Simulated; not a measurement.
# The nickel atom (triplet): from Hartree-Fock to the top rungs, def2-SVPD

Aim: climb from Hartree-Fock through coupled cluster and multireference methods for the nickel atom (triplet) at one geometry and basis, and see what each rung misses.

Method: def2-SVPD, core rule «outside noble gas», up to 9 orbitals frozen; program: unnamed code, Gaussian basis.

Plan: UHF; CCSD(T) on ROHF; CCSD(T) on UHF; CISD; CCSDT(Q) on ROHF; CCSDT(Q) on UHF; CASSCF and MRCISD+Q, 10 electrons in 6 orbitals; CASSCF and MRCISD+Q(relaxed), 10 electrons in 6 orbitals; CASSCF and NEVPT4(SD), 10 electrons in 6 orbitals; CASSCF and NEVPT2, 10 electrons in 6 orbitals.

**1. The atom**

A free atom, in its lowest state of this spin that the program finds.

1 atom, charge 0, spin multiplicity 3.

In the tables R marks a restricted open-shell determinant and U an unrestricted one; 'valence' is the active space of 10 electrons in 6 orbitals; energies count from the table's Hartree-Fock row.

**2. UHF**

The input, in.yaml:

```yaml
crystal:
  periodic: [false, false, false]
  atoms:
    - {symbol: Ni, position_ang: [0.000000, 0.000000, 0.000000]}
basis:
  gaussian: {orbitals: def2-SVPD}
magnetization: {spin_polarized: true, initial_magnetization: 2}
hamiltonian: {xc: hf}
output: {orbitals: {seedname: orbitals}}
```

On the command line:

```sh
$ dft run in.yaml --threads 1 --pin off --events-out ev --progress --plain --max-ram 2393MiB
```

What it wrote:

```text
Functional definition: HF
  name "HF"
  cite "Fock, Z. Phys. 61, 126 (1930) doi:10.1007/BF01340294"
  parent pbe
  exchange = exact_x
  correlation = 0
257 factors; integrals over basis functions are off by at most 8.4e-5 eV
mean field evaluation 1: about -40993.1012 eV, gradient 3.1e1 eV
mean field evaluation 2: about -40993.1072 eV, gradient 3.1e1 eV
mean field evaluation 4: about -40995.6829 eV, gradient 1.5e0 eV
mean field evaluation 8: about -40995.7309 eV, gradient 4.9e-2 eV
mean field evaluation 16: about -40995.7309 eV, gradient 5.3e-6 eV
mean field evaluation 32: about -40992.8223 eV, gradient 3.8e1 eV
mean field evaluation 64: about -40995.7308 eV, gradient 5.8e-4 eV
mean field evaluation 96: about -40997.8517 eV, gradient 1.7e-4 eV
mean field evaluation 128: about -40995.5739 eV, gradient 2.9e-1 eV
mean field evaluation 160: about -40994.3002 eV, gradient 5.0e-1 eV
mean field evaluation 192: about -40991.2876 eV, gradient 1.8e1 eV
mean field evaluation 224: about -40993.5150 eV, gradient 1.5e1 eV
mean field evaluation 256: about -40997.3677 eV, gradient 1.6e0 eV
mean field evaluation 288: about -40996.3532 eV, gradient 1.7e0 eV
mean field evaluation 320: about -40994.2429 eV, gradient 1.8e0 eV
mean field evaluation 352: about -40997.8514 eV, gradient 6.6e-2 eV
mean field evaluation 384: about -40997.5402 eV, gradient 1.3e0 eV
mean field evaluation 416: about -40997.8500 eV, gradient 2.0e-1 eV
mean field evaluation 448: about -40997.8513 eV, gradient 1.7e-1 eV
mean field evaluation 480: about -40993.1024 eV, gradient 3.1e1 eV
mean field -40997.85170421 eV, -1506.6432607877 hartree, gradient 8.0e-7 eV, S^2 2.004363; 5 other end points of the search recorded, 0 dependent functions left out
reference -40997.85170421 eV, -1506.6432607877 hartree; 15, 13 occupied and 19, 21 virtual orbitals, 257 factors
Total energy: -40997.85170421 eV, -1506.6432607877 hartree
```

Wall time 1.7 s (1 thread of AMD EPYC 7R43, shared host).

From the report: ⟨S²⟩ of the determinant 2.004 (pure triplet: 2.00).

**3. CCSD(T) on ROHF**

The input, in.yaml:

```yaml
crystal:
  periodic: [false, false, false]
  atoms:
    - {symbol: Ni, position_ang: [0.000000, 0.000000, 0.000000]}
basis:
  gaussian: {orbitals: def2-SVPD}
magnetization: {spin_polarized: false, initial_magnetization: 2}
correlation: {method: ccsd_t, electrons: outside_noble_gas}
```

Same command.

What it wrote (excerpt; [...] marks lines left out):

```text
Functional definition: HF
  name "HF"
  cite "Fock, Z. Phys. 61, 126 (1930) doi:10.1007/BF01340294"
  parent pbe
[...]
257 factors; integrals over basis functions are off by at most 8.4e-5 eV
[...]
mean field -40997.71370971 eV, -1506.6381895834 hartree, gradient 1.7e-6 eV, S^2 2.000000; 18 other end points of the search recorded, 0 dependent functions left out
[...]
determinant -40997.71370971 eV, -1506.6381895834 hartree, with singles and doubles -41003.03121666 eV, -1506.8336043595 hartree
determinant -40997.25251299 eV, -1506.6212409164 hartree, with singles and doubles -41002.77936571 eV, -1506.8243490077 hartree
determinant -40995.85450754 eV, -1506.5698651639 hartree, with singles and doubles -41001.63493299 eV, -1506.7822918809 hartree
determinant -40995.67640898 eV, -1506.5633201625 hartree, with singles and doubles -41001.81625751 eV, -1506.7889554341 hartree
[...]
determinant -40992.96994321 eV, -1506.4638593799 hartree, with singles and doubles -40998.92966844 eV, -1506.6828752427 hartree
determinant -40992.92258850 eV, -1506.4621191265 hartree, with singles and doubles -40998.89376660 eV, -1506.6815558742 hartree
determinant -40997.71370971 eV, -1506.6381895834 hartree, with singles and doubles -41003.03116848 eV, -1506.8336025890 hartree
determinant -40997.25251299 eV, -1506.6212409164 hartree, with singles and doubles -41002.79436411 eV, -1506.8249001886 hartree
[...]
9 core orbitals not correlated: weight in the atoms' cores, before any rotation towards them, 1.000 or more for the frozen orbitals, at most 0.000 for the correlated occupied ones
reference -40997.71370971 eV, -1506.6381895834 hartree; 6, 4 occupied and 19, 21 virtual orbitals, 257 factors
second order -5.07718697 eV of doubles, -0.01372009 eV of singles
cycle   1  -5.31746188 eV  change   -3.1e-6 eV  update   2.0e-6
perturbative correction -0.14204935 eV, -0.0052202172 hartree
Total energy: -41003.17322094 eV, -1506.8388229206 hartree
```

It took 8 s on 1 thread of AMD EPYC 7R43, shared host.

From the report: correlation -5.4595 eV; T1 0.013; largest double amplitude 0.09.

**4. CCSD(T) on UHF**

The input, in.yaml:

```yaml
crystal:
  periodic: [false, false, false]
  atoms:
    - {symbol: Ni, position_ang: [0.000000, 0.000000, 0.000000]}
basis:
  gaussian: {orbitals: def2-SVPD}
magnetization: {spin_polarized: true, initial_magnetization: 2}
correlation: {method: ccsd_t, electrons: outside_noble_gas}
```

Launched as before.

What it wrote (excerpt; [...] marks lines left out):

```text
Functional definition: HF
  name "HF"
  cite "Fock, Z. Phys. 61, 126 (1930) doi:10.1007/BF01340294"
  parent pbe
[...]
257 factors; integrals over basis functions are off by at most 8.4e-5 eV
[...]
mean field -40997.85170421 eV, -1506.6432607877 hartree, gradient 2.1e-6 eV, S^2 2.004363; 17 other end points of the search recorded, 0 dependent functions left out
determinant -40997.85170421 eV, -1506.6432607877 hartree, with singles and doubles -41003.13361929 eV, -1506.8373675868 hartree
determinant -40997.37669240 eV, -1506.6258044259 hartree, with singles and doubles -41002.85880632 eV, -1506.8272683962 hartree
determinant -40995.93101613 eV, -1506.5726768028 hartree, with singles and doubles -41001.67631638 eV, -1506.7838126927 hartree
determinant -40995.73092398 eV, -1506.5653235519 hartree, with singles and doubles -41001.86409305 eV, -1506.7907133580 hartree
[...]
determinant -40994.39303593 eV, -1506.5161570727 hartree, with singles and doubles -40999.91519039 eV, -1506.7190925061 hartree
determinant -40994.39042947 eV, -1506.5160612871 hartree, with singles and doubles -40999.26352620 eV, -1506.6951442888 hartree
determinant -40997.85170421 eV, -1506.6432607877 hartree, with singles and doubles -41003.13354800 eV, -1506.8373649668 hartree
determinant -40997.37669240 eV, -1506.6258044259 hartree, with singles and doubles -41002.87101531 eV, -1506.8277170686 hartree
9 core orbitals not correlated: weight in the atoms' cores, before any rotation towards them, 1.000 or more for the frozen orbitals, at most 0.000 for the correlated occupied ones
reference -40997.85170421 eV, -1506.6432607877 hartree; 6, 4 occupied and 19, 21 virtual orbitals, 257 factors
second order -5.06348316 eV of doubles, -0.00000000 eV of singles
cycle   1  -5.28184672 eV  change   -2.9e-6 eV  update   2.0e-6
perturbative correction -0.14148793 eV, -0.0051995854 hartree
Total energy: -41003.27503886 eV, -1506.8425646601 hartree
```

Wall time 7 s (1 thread of AMD EPYC 7R43, shared host).

From the report: ⟨S²⟩ of the determinant 2.004 (pure triplet: 2.00); correlation -5.4233 eV; T1 0.011; largest double amplitude 0.09.

**5. CISD**

The input, in.yaml:

```yaml
crystal:
  periodic: [false, false, false]
  atoms:
    - {symbol: Ni, position_ang: [0.000000, 0.000000, 0.000000]}
basis:
  gaussian: {orbitals: def2-SVPD}
magnetization: {spin_polarized: false, initial_magnetization: 2}
correlation: {active_space: {ras: {orbitals: [4, 2, 19], electrons: 10, max_holes: 2, max_particles: 2}, fixed_orbitals: true}}
```

The command is unchanged.

What it wrote (excerpt; [...] marks lines left out):

```text
Functional definition: HF
  name "HF"
  cite "Fock, Z. Phys. 61, 126 (1930) doi:10.1007/BF01340294"
  parent pbe
[...]
257 factors; integrals over basis functions are off by at most 8.4e-5 eV
[...]
mean field -40997.71370971 eV, -1506.6381895834 hartree, gradient 8.5e-6 eV, S^2 2.000000; 14 other end points of the search recorded, 0 dependent functions left out
reference -40997.71370971 eV, -1506.6381895834 hartree; 15, 13 occupied and 19, 21 virtual orbitals, 257 factors
state -41002.73027813 eV, -1506.8225450725 hartree
Total energy: -41002.73027813 eV, -1506.8225450725 hartree
```

It took 4.3 s on 1 thread of AMD EPYC 7R43, shared host.

From the report: 7,190 determinants.

**6. CCSDT(Q) on ROHF**

The input, in.yaml:

```yaml
crystal:
  periodic: [false, false, false]
  atoms:
    - {symbol: Ni, position_ang: [0.000000, 0.000000, 0.000000]}
basis:
  gaussian: {orbitals: def2-SVPD}
magnetization: {spin_polarized: false, initial_magnetization: 2}
correlation: {method: ccsdt_q, electrons: outside_noble_gas}
```

Same command.

What it wrote (excerpt; [...] marks lines left out):

```text
Functional definition: HF
  name "HF"
  cite "Fock, Z. Phys. 61, 126 (1930) doi:10.1007/BF01340294"
  parent pbe
[...]
354 factors; integrals over basis functions are off by at most 3.7e-8 eV
[...]
mean field -40997.71371096 eV, -1506.6381896295 hartree, gradient 2.8e-6 eV, S^2 2.000000; 19 other end points of the search recorded, 0 dependent functions left out
[...]
determinant -40997.71371096 eV, -1506.6381896295 hartree, with singles and doubles -41003.03123401 eV, -1506.8336049970 hartree
determinant -40997.25251412 eV, -1506.6212409582 hartree, with singles and doubles -41002.77937972 eV, -1506.8243495228 hartree
determinant -40995.85450842 eV, -1506.5698651960 hartree, with singles and doubles -41001.63494028 eV, -1506.7822921488 hartree
determinant -40995.67641400 eV, -1506.5633203468 hartree, with singles and doubles -41001.81627645 eV, -1506.7889561302 hartree
[...]
determinant -40992.92260606 eV, -1506.4621197718 hartree, with singles and doubles -40998.89379542 eV, -1506.6815569333 hartree
determinant -40997.71371096 eV, -1506.6381896295 hartree, with singles and doubles -41003.03118588 eV, -1506.8336032283 hartree
determinant -40997.25251412 eV, -1506.6212409582 hartree, with singles and doubles -41002.79438074 eV, -1506.8249008001 hartree
9 core orbitals not correlated: weight in the atoms' cores, before any rotation towards them, 1.000 or more for the frozen orbitals, at most 0.000 for the correlated occupied ones
reference -40997.71371096 eV, -1506.6381896295 hartree; 6, 4 occupied and 19, 21 virtual orbitals, 354 factors
second order -5.07720971 eV of doubles, -0.01372017 eV of singles
cycle   1  -5.09738076 eV  change   -6.0e-3 eV  update   7.8e-2
[...]
cycle  19  -5.46202303 eV  change   -4.2e-8 eV  update   1.2e-6
perturbative correction 0.01446659 eV, 0.0005316374 hartree
Total energy: -41003.16126740 eV, -1506.8383836360 hartree
```

It took 15 s on 1 thread of AMD EPYC 7R43, shared host.

From the report: correlation -5.4476 eV; T1 0.014; largest double amplitude 0.10.

[end of part 1 of 2]
